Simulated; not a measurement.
**ZrGeSb: single points about a listed cell**

A set of self-consistent runs on ZrGeSb under random distortions, further strains and shifts, distortions that keep the symmetry, other functionals, to map its energy surface near the listed cell.

Method: DFT PBE, scalar-relativistic, plane waves, PAW.

## 1. Starting point

Symmetry: P4/nmm, No. 129, tetragonal system. The conventional cell has a = 3.822 Å, b = 3.822 Å, c = 8.715 Å, α = 90.00°, β = 90.00°, γ = 90.00°. Around Zr (site symmetry 4mm) lie 4 Ge at 2.89 Å and 5 Sb at 2.96 to 3.16 Å. Ge (site symmetry -4m2) is surrounded by 4 Ge at 2.70 Å and 4 Zr at 2.89 Å. Sb (site symmetry 4mm) is surrounded by 5 Zr at 2.96 to 3.16 Å and 4 Sb at 3.33 Å.

Coordinates:

```cif
data_structure
_symmetry_space_group_name_H-M 'P4/nmm:1'
_symmetry_Int_Tables_number 129
_cell_length_a 3.8216
_cell_length_b 3.8216
_cell_length_c 8.7152
_cell_angle_alpha 90.000
_cell_angle_beta 90.000
_cell_angle_gamma 90.000
_cell_volume 127.28
loop_
_atom_site_label
_atom_site_type_symbol
_atom_site_symmetry_multiplicity
_atom_site_Wyckoff_symbol
_atom_site_fract_x
_atom_site_fract_y
_atom_site_fract_z
_atom_site_occupancy
Zr1 Zr 2 c 0.50000 0.00000 0.24941 1
Ge1 Ge 2 a 0.50000 0.50000 0.00000 1
Sb1 Sb 2 c 0.50000 0.00000 0.61167 1
```

The structure comes from the Materials Project (structure only).

## 2. The listed cell as it stands

input.yaml

```yaml
crystal:
  lattice:
    - [3.82162883, 0.0, 0.0]
    - [0.0, 3.82162883, 0.0]
    - [0.0, 0.0, 8.71515093]
  atoms:
    - { symbol: Zr, position: [0.5, 0.0, 0.24941071] }
    - { symbol: Zr, position: [0.0, 0.5, 0.75058929] }
    - { symbol: Ge, position: [0.5, 0.5, 0.0] }
    - { symbol: Ge, position: [0.0, 0.0, 0.0] }
    - { symbol: Sb, position: [0.5, 0.0, 0.61167466] }
    - { symbol: Sb, position: [0.0, 0.5, 0.38832534] }
basis:
  ecutwfc: 420
kpoints:
  mp_grid: { grid: [10, 10, 4] }
hamiltonian:
  xc: pbe
scf:
  occupations: { method: gaussian, width: 0.1 }
output:
  forces: true
  stress: true
  eigenvalues: true
  populations: true
```

Output, shortened:

```text
Warning: RAYON_NUM_THREADS=1 ignored (pool sized by the plan → 1); use --threads N
[...]
Pseudopotentials: kind: paw
Pseudopotential: Zr, paw, valence charge 12, recommended cutoff 420 eV (normal), Zr.paw
Pseudopotential: Ge, paw, valence charge 14, recommended cutoff 420 eV (normal), Ge.paw
Pseudopotential: Sb, paw, valence charge 15, recommended cutoff 420 eV (normal), Sb.paw
Functional definition: PBE
[...]
Crystal: 6 atoms, lattice volume = 127.283 Å³
Basis set: ecut = 420 eV, 2493 PW (Γ), exchange–correlation on 54×54×120 points (8 copies of the dense FFT grid, shifted against one another)
Bands: 50, of which v1, the nominal top of the filled ones, is band 41 counted from 1 (40 counted from 0)
Symmetry: 16 space group operations
Space group: P4/nmm (ITA 129), of the structure as read, at distance tolerance 5.0e-5 Å
k-points: 63 of 400
[...]
SCF iter   1: F=—  HF=-29930.220808 eV  |F-HF|=—  |Δ(HF+E_count)|=         —  Δρ=3.16e-3  dr2=3.80e-2  ethr=1.77e-3  ⟨swp⟩=6.3  Hψ=12587  notcnv=0  defer=11
[...]
SCF iter   8: F=-29930.218237 eV  HF=-29930.218237 eV  |F-HF|=3.46e-9  |Δ(HF+E_count)|=   1.39e-7  Δρ=4.28e-6  dr2=2.96e-8  ethr=1.22e-10  ⟨swp⟩=10.0  Hψ=12090  notcnv=0
[...]
SCF converged after 8 iterations
Free energy (F): -29930.218237 eV
[...]
E sigma→0 (E₀):  -29930.212717 eV
Entropy (-TS):   -0.011041 eV (-1.840 meV/atom)
Fermi energy:    13.034772 eV
[...]
--- Forces (eV/Å), atoms counted from 1 ---
  atom   1  Zr     0.00000000     0.00000000     0.00881936
  atom   2  Zr     0.00000000     0.00000000    -0.00881936
  atom   3  Ge     0.00000000     0.00000000     0.00000000
  atom   4  Ge     0.00000000     0.00000000    -0.00000000
  atom   5  Sb     0.00000000     0.00000000    -0.06688631
  atom   6  Sb     0.00000000     0.00000000     0.06688631
[...]
--- Stress (GPa, compression-positive) ---
        1.206320       0.000000       0.000000
        0.000000       1.206320       0.000000
        0.000000       0.000000       0.280787
  P = ⅓ Tr σ = 0.8978 GPa (8.978 kbar)
--- Band table (eV; the first three rows and the last of 63) ---
[...]
--- Löwdin populations: 6 sites ---
  site symbol       q [e]
     0     Zr     11.7409
     1     Zr     11.7409
     2     Ge     14.1581
     3     Ge     14.1581
     4     Sb     14.9884
     5     Sb     14.9884
  spilling = 0.002745 (of n_electrons = 82.000000)
```

It took 15 s on 1 thread of an x86-64 CPU, shared host; peak memory 0.62 GiB.

Site by site:

| atom | Löwdin electrons |
| --- | --- |
| Zr1 | 11.74 |
| Zr2 | 11.74 |
| Ge3 | 14.16 |
| Ge4 | 14.16 |
| Sb5 | 14.99 |
| Sb6 | 14.99 |

The Löwdin counts miss 0.22 of the 82 electrons, which the atomic orbitals do not span, so they are no charges.

## 3. Another functional, on a distorted cell: LDA

The change: strain xx, yy, zz, yz, xz, xy = -2.4, -2.4, -2.4, +0.0, +0.0, +0.0 %.

input.yaml, as its differences from that of step 2:

```diff
@@ -2,5 +2,5 @@
   lattice:
-    - [3.82162883, 0.0, 0.0]
-    - [0.0, 3.82162883, 0.0]
-    - [0.0, 0.0, 8.71515093]
+    - [3.7287632494, 0.0, 0.0]
+    - [0.0, 3.7287632494, 0.0]
+    - [0.0, 0.0, 8.5033727624]
   atoms:
@@ -17,3 +17,3 @@
 hamiltonian:
-  xc: pbe
+  xc: lda
 scf:
@@ -24,2 +24 @@
   eigenvalues: true
-  populations: true
```

Output, shortened:

```text
Warning: RAYON_NUM_THREADS=1 ignored (pool sized by the plan → 1); use --threads N
[...]
[... 4 set-up lines as earlier in the session ...]
Functional definition: SPW92
[...]
Crystal: 6 atoms, lattice volume = 118.228 Å³
Basis set: ecut = 420 eV, 2325 PW (Γ)
Bands: 50, of which v1, the nominal top of the filled ones, is band 41 counted from 1 (40 counted from 0)
[... 1 set-up line as earlier in the session ...]
Space group: P4/nmm (ITA 129), of the structure as read, at distance tolerance 4.9e-5 Å
k-points: 63 of 400
[...]
SCF iter   1: F=—  HF=-29262.189431 eV  |F-HF|=—  |Δ(HF+E_count)|=         —  Δρ=7.84e-3  dr2=5.95e-2  ethr=1.77e-3  ⟨swp⟩=6.3  Hψ=13041  notcnv=0  defer=11
[...]
SCF iter   8: F=-29262.172396 eV  HF=-29262.172396 eV  |F-HF|=6.16e-9  |Δ(HF+E_count)|=   6.24e-8  Δρ=3.02e-6  dr2=1.35e-8  ethr=1.22e-10  ⟨swp⟩=9.1  Hψ=11937  notcnv=0
[...]
SCF converged after 8 iterations
Free energy (F): -29262.172396 eV
[...]
E sigma→0 (E₀):  -29262.167255 eV
Entropy (-TS):   -0.010283 eV (-1.714 meV/atom)
Fermi energy:    13.946065 eV
[...]
--- Forces (eV/Å), atoms counted from 1 ---
  atom   1  Zr     0.00000000     0.00000000     0.01712026
  atom   2  Zr     0.00000000     0.00000000    -0.01712026
  atom   3  Ge     0.00000000     0.00000000    -0.00000000
  atom   4  Ge     0.00000000     0.00000000     0.00000000
  atom   5  Sb     0.00000000     0.00000000    -0.13021899
  atom   6  Sb     0.00000000     0.00000000     0.13021899
[...]
--- Stress (GPa, compression-positive) ---
        2.934286       0.000000       0.000000
        0.000000       2.934286       0.000000
        0.000000       0.000000       1.839918
  P = ⅓ Tr σ = 2.5695 GPa (25.695 kbar)
--- Band table (eV; the first three rows and the last of 63) ---
[...]
```

It took 12 s on 1 thread of an x86-64 CPU, shared host; peak memory 0.61 GiB.

## 4. A distortion of lower symmetry

What differs from the listed cell: strain xx, yy, zz, yz, xz, xy = -1.1, -2.0, -1.4, -2.0, +0.0, +0.0 %; atoms moved by 0.03 Å root mean square, at most 0.04 Å.

input.yaml

```yaml
crystal:
  lattice:
    - [3.7786355057, 0.0, 0.0]
    - [0.0, 3.746992419, -0.0764325766]
    - [0.0, -0.1743030186, 8.5906985747]
  atoms:
    - { symbol: Zr, position: [0.499625765, 0.0066328245, 0.2488666063] }
    - { symbol: Zr, position: [-0.000374235, 0.4933671755, 0.7511333937] }
    - { symbol: Ge, position: [0.5044943294, 0.5026998644, 0.0021900254] }
    - { symbol: Ge, position: [0.0044943294, -0.0026998644, -0.0021900254] }
    - { symbol: Sb, position: [0.4958799056, 0.0031792166, 0.6082870328] }
    - { symbol: Sb, position: [-0.0041200944, 0.4968207834, 0.3917129672] }
basis:
  ecutwfc: 420
kpoints:
  mp_grid: { grid: [8, 8, 4] }
hamiltonian:
  xc: pbe
scf:
  occupations: { method: gaussian, width: 0.1 }
output:
  forces: true
  stress: true
  eigenvalues: true
```

Output, shortened:

```text
Warning: RAYON_NUM_THREADS=1 ignored (pool sized by the plan → 1); use --threads N
[...]
[... 5 set-up lines as earlier in the session ...]
[...]
Crystal: 6 atoms, lattice volume = 121.581 Å³
Basis set: ecut = 420 eV, 2351 PW (Γ), exchange–correlation on 54×54×120 points (8 copies of the dense FFT grid, shifted against one another)
Bands: 50, of which v1, the nominal top of the filled ones, is band 41 counted from 1 (40 counted from 0)
Symmetry: 2 space group operations
Space group: P21 (ITA 4), of the structure as read, at distance tolerance 5.0e-5 Å
k-points: 90 of 256 (time reversal used)
[...]
SCF iter   8: F=-29929.991511 eV  HF=-29929.991511 eV  |F-HF|=8.58e-9  |Δ(HF+E_count)|=   7.79e-8  Δρ=4.55e-6  dr2=3.41e-8  ethr=1.22e-10  ⟨swp⟩=9.2  Hψ=17374  notcnv=0
[...]
SCF converged after 8 iterations
Free energy (F): -29929.991511 eV
[...]
E sigma→0 (E₀):  -29929.984027 eV
Entropy (-TS):   -0.014969 eV (-2.495 meV/atom)
Fermi energy:    13.857522 eV
[...]
--- Forces (eV/Å), atoms counted from 1 ---
  atom   1  Zr    -0.06092555    -0.46491878     0.05706391
  atom   2  Zr    -0.06092555     0.46491878    -0.05706391
  atom   3  Ge    -0.04302601    -0.20866394    -0.17892653
  atom   4  Ge    -0.04302601     0.20866394     0.17892653
  atom   5  Sb     0.10395242    -0.44759319     0.09857232
  atom   6  Sb     0.10395242     0.44759319    -0.09857232
[...]
--- Stress (GPa, compression-positive) ---
        5.687180      -0.000000      -0.000000
       -0.000000       7.062010       4.702783
       -0.000000       4.702783       6.225815
  P = ⅓ Tr σ = 6.3250 GPa (63.250 kbar)
--- Band table (eV; the first three rows and the last of 90) ---
[...]
```

Wall time 26 s (1 thread of an x86-64 CPU, shared host); peak memory 0.69 GiB.

## 5. Random moves and strain, cell strained

The change: strain xx, yy, zz, yz, xz, xy = -1.0, -3.0, -2.0, +0.6, +0.2, +0.1 %; atoms moved by 0.10 Å root mean square, at most 0.15 Å.

input.yaml

```yaml
crystal:
  lattice:
    - [3.781998539, 0.005694227, 0.006764283]
    - [0.005694227, 3.7058334765, 0.0232355033]
    - [0.0154258171, 0.0529881177, 8.537013245]
  atoms:
    - { symbol: Zr, position: [0.4998011319, 0.0193216043, 0.25027587] }
    - { symbol: Zr, position: [-7.58839e-05, 0.4761018131, 0.7597973921] }
    - { symbol: Ge, position: [0.5285114031, 0.4724279869, 0.001754416] }
    - { symbol: Ge, position: [-0.009927704, 0.0044928487, -0.006378547] }
    - { symbol: Sb, position: [0.4897635271, 0.0196591567, 0.6120774069] }
    - { symbol: Sb, position: [-0.0080724742, 0.5079965903, 0.382473462] }
basis:
  ecutwfc: 420
kpoints:
  mp_grid: { grid: [8, 8, 4] }
hamiltonian:
  xc: pbe
scf:
  occupations: { method: gaussian, width: 0.1 }
output:
  forces: true
  stress: true
  eigenvalues: true
```

Output, shortened:

```text
Warning: RAYON_NUM_THREADS=1 ignored (pool sized by the plan → 1); use --threads N
[...]
[... 5 set-up lines as earlier in the session ...]
[...]
Crystal: 6 atoms, lattice volume = 119.645 Å³
Basis set: ecut = 420 eV, 2325 PW (Γ), exchange–correlation on 54×50×120 points (8 copies of the dense FFT grid, shifted against one another)
Bands: 50, of which v1, the nominal top of the filled ones, is band 41 counted from 1 (40 counted from 0)
Symmetry: 1 space group operations
Space group: P1 (ITA 1), of the structure as read, at distance tolerance 4.9e-5 Å
k-points: 132 of 256 (time reversal used)
[...]
SCF iter   8: F=-29929.626268 eV  HF=-29929.626268 eV  |F-HF|=1.25e-9  |Δ(HF+E_count)|=   3.21e-8  Δρ=4.07e-6  dr2=2.44e-8  ethr=1.22e-10  ⟨swp⟩=9.1  Hψ=25640  notcnv=0
[...]
SCF converged after 8 iterations
Free energy (F): -29929.626268 eV
[...]
E sigma→0 (E₀):  -29929.620712 eV
Entropy (-TS):   -0.011112 eV (-1.852 meV/atom)
Fermi energy:    14.110597 eV
[...]
--- Forces (eV/Å), atoms counted from 1 ---
  atom   1  Zr    -0.23198208    -0.90084283     0.07555030
  atom   2  Zr    -0.08455431     1.61526723    -1.32256483
  atom   3  Ge    -1.02106524     0.99617455     0.00431735
  atom   4  Ge     0.76225001    -0.96675934     0.94611058
  atom   5  Sb     0.38233845    -0.94390050    -0.26931764
  atom   6  Sb     0.19301475     0.20005120     0.56588187
[...]
--- Stress (GPa, compression-positive) ---
        8.456510      -1.304925      -1.271030
       -1.304925      11.812048      -1.464207
       -1.271030      -1.464207       9.574687
  P = ⅓ Tr σ = 9.9477 GPa (99.477 kbar)
--- Band table (eV; the first three rows and the last of 132) ---
[...]
```

Run time: 40 s. Hardware: 1 thread of an x86-64 CPU, shared host; peak memory 0.82 GiB.

## 6. A distortion that keeps the symmetry

The change: strain xx, yy, zz, yz, xz, xy = +4.6, +4.6, -1.4, +0.0, +0.0, +0.0 %; atoms moved by 0.25 Å root mean square, at most 0.34 Å.

input.yaml

```yaml
crystal:
  lattice:
    - [3.9976148376, 0.0, 0.0]
    - [0.0, 3.9976148376, 0.0]
    - [0.0, 0.0, 8.5935745745]
  atoms:
    - { symbol: Zr, position: [0.5, 0.0, 0.2885530095] }
    - { symbol: Zr, position: [0.0, 0.5, 0.7114469905] }
    - { symbol: Ge, position: [0.5, 0.5, 0.0] }
    - { symbol: Ge, position: [0.0, 0.0, 0.0] }
    - { symbol: Sb, position: [0.5, 0.0, 0.6422766941] }
    - { symbol: Sb, position: [0.0, 0.5, 0.3577233059] }
basis:
  ecutwfc: 420
kpoints:
  mp_grid: { grid: [10, 10, 4] }
hamiltonian:
  xc: pbe
scf:
  occupations: { method: gaussian, width: 0.1 }
output:
  forces: true
  stress: true
  eigenvalues: true
  populations: true
```

Output, shortened:

```text
Warning: RAYON_NUM_THREADS=1 ignored (pool sized by the plan → 1); use --threads N
[...]
[... 5 set-up lines as earlier in the session ...]
[...]
Crystal: 6 atoms, lattice volume = 137.333 Å³
Basis set: ecut = 420 eV, 2709 PW (Γ), exchange–correlation on 54×54×120 points (8 copies of the dense FFT grid, shifted against one another)
Bands: 50, of which v1, the nominal top of the filled ones, is band 41 counted from 1 (40 counted from 0)
[... 1 set-up line as earlier in the session ...]
Space group: P4/nmm (ITA 129), of the structure as read, at distance tolerance 5.2e-5 Å
k-points: 63 of 400
[...]
Free energy (F): -29928.995386 eV
[...]
E sigma→0 (E₀):  -29928.986457 eV
Entropy (-TS):   -0.017860 eV (-2.977 meV/atom)
Fermi energy:    12.142717 eV
[...]
--- Forces (eV/Å), atoms counted from 1 ---
  atom   1  Zr    -0.00000000     0.00000000    -2.05940352
  atom   2  Zr     0.00000000     0.00000000     2.05940352
  atom   3  Ge    -0.00000000     0.00000000     0.00000000
  atom   4  Ge     0.00000000     0.00000000    -0.00000000
  atom   5  Sb     0.00000000     0.00000000    -0.61232985
  atom   6  Sb    -0.00000000     0.00000000     0.61232985
[...]
--- Stress (GPa, compression-positive) ---
       -0.862911       0.000000      -0.000000
        0.000000      -0.862911      -0.000000
       -0.000000      -0.000000      -3.828147
  P = ⅓ Tr σ = -1.8513 GPa (-18.513 kbar)
--- Band table (eV; the first three rows and the last of 63) ---
[...]
--- Löwdin populations: 6 sites ---
  site symbol       q [e]
     0     Zr     11.6818
     1     Zr     11.6818
     2     Ge     14.1703
     3     Ge     14.1703
     4     Sb     15.0461
     5     Sb     15.0461
  spilling = 0.002481 (of n_electrons = 82.000000)
```

Wall time 16 s (1 thread of an x86-64 CPU, shared host); peak memory 0.64 GiB.

Per atom:

| atom | Löwdin electrons |
| --- | --- |
| Zr1 | 11.68 |
| Zr2 | 11.68 |
| Ge3 | 14.17 |
| Ge4 | 14.17 |
| Sb5 | 15.05 |
| Sb6 | 15.05 |

The Löwdin counts miss 0.20 of the 82 electrons, which the atomic orbitals do not span, so they are no charges.

## 7. All points side by side

| step | case | energy (meV/atom) | pressure (GPa) | largest force (eV/Å) | gap on the mesh (eV) |
| --- | --- | --- | --- | --- | --- |
|  | listed cell | 0 | 0.9 | 0.07 | 0.00 |
| 3 | another functional, on a distorted cell: LDA | n/a | 2.6 | 0.13 | 0.00 |
| 4 | a distortion of lower symmetry | +38.1* | 6.3 | 0.47 | 0.00 |
| 5 | random moves and strain, cell strained | +98.7* | 9.9 | 2.09 | 0.00 |
| 6 | a distortion that keeps the symmetry | +204.4 | -1.9 | 2.06 | 0.00 |

Energies are counted from the listed cell, with the smearing taken to zero; a star marks another k mesh, which can shift energies by itself, so starred rows don't rank against the others. Other atoms or functionals have another zero of energy (n/a). A gap of 0.00 means none on the mesh at this level.

**Reading.** At the listed geometry the pressure is 0.9 GPa and the largest force 0.07 eV/Å: not this functional's equilibrium. The comparable points lie above the listed cell. The costliest is step 6, at 204 meV/atom. Among the distorted cells of the listed formula and level the largest force, 2.09 eV/Å, acts on Zr2 in step 5. The distorted cells of the listed formula and level show no gap on the mesh. Spin-orbit coupling is left out for Sb.
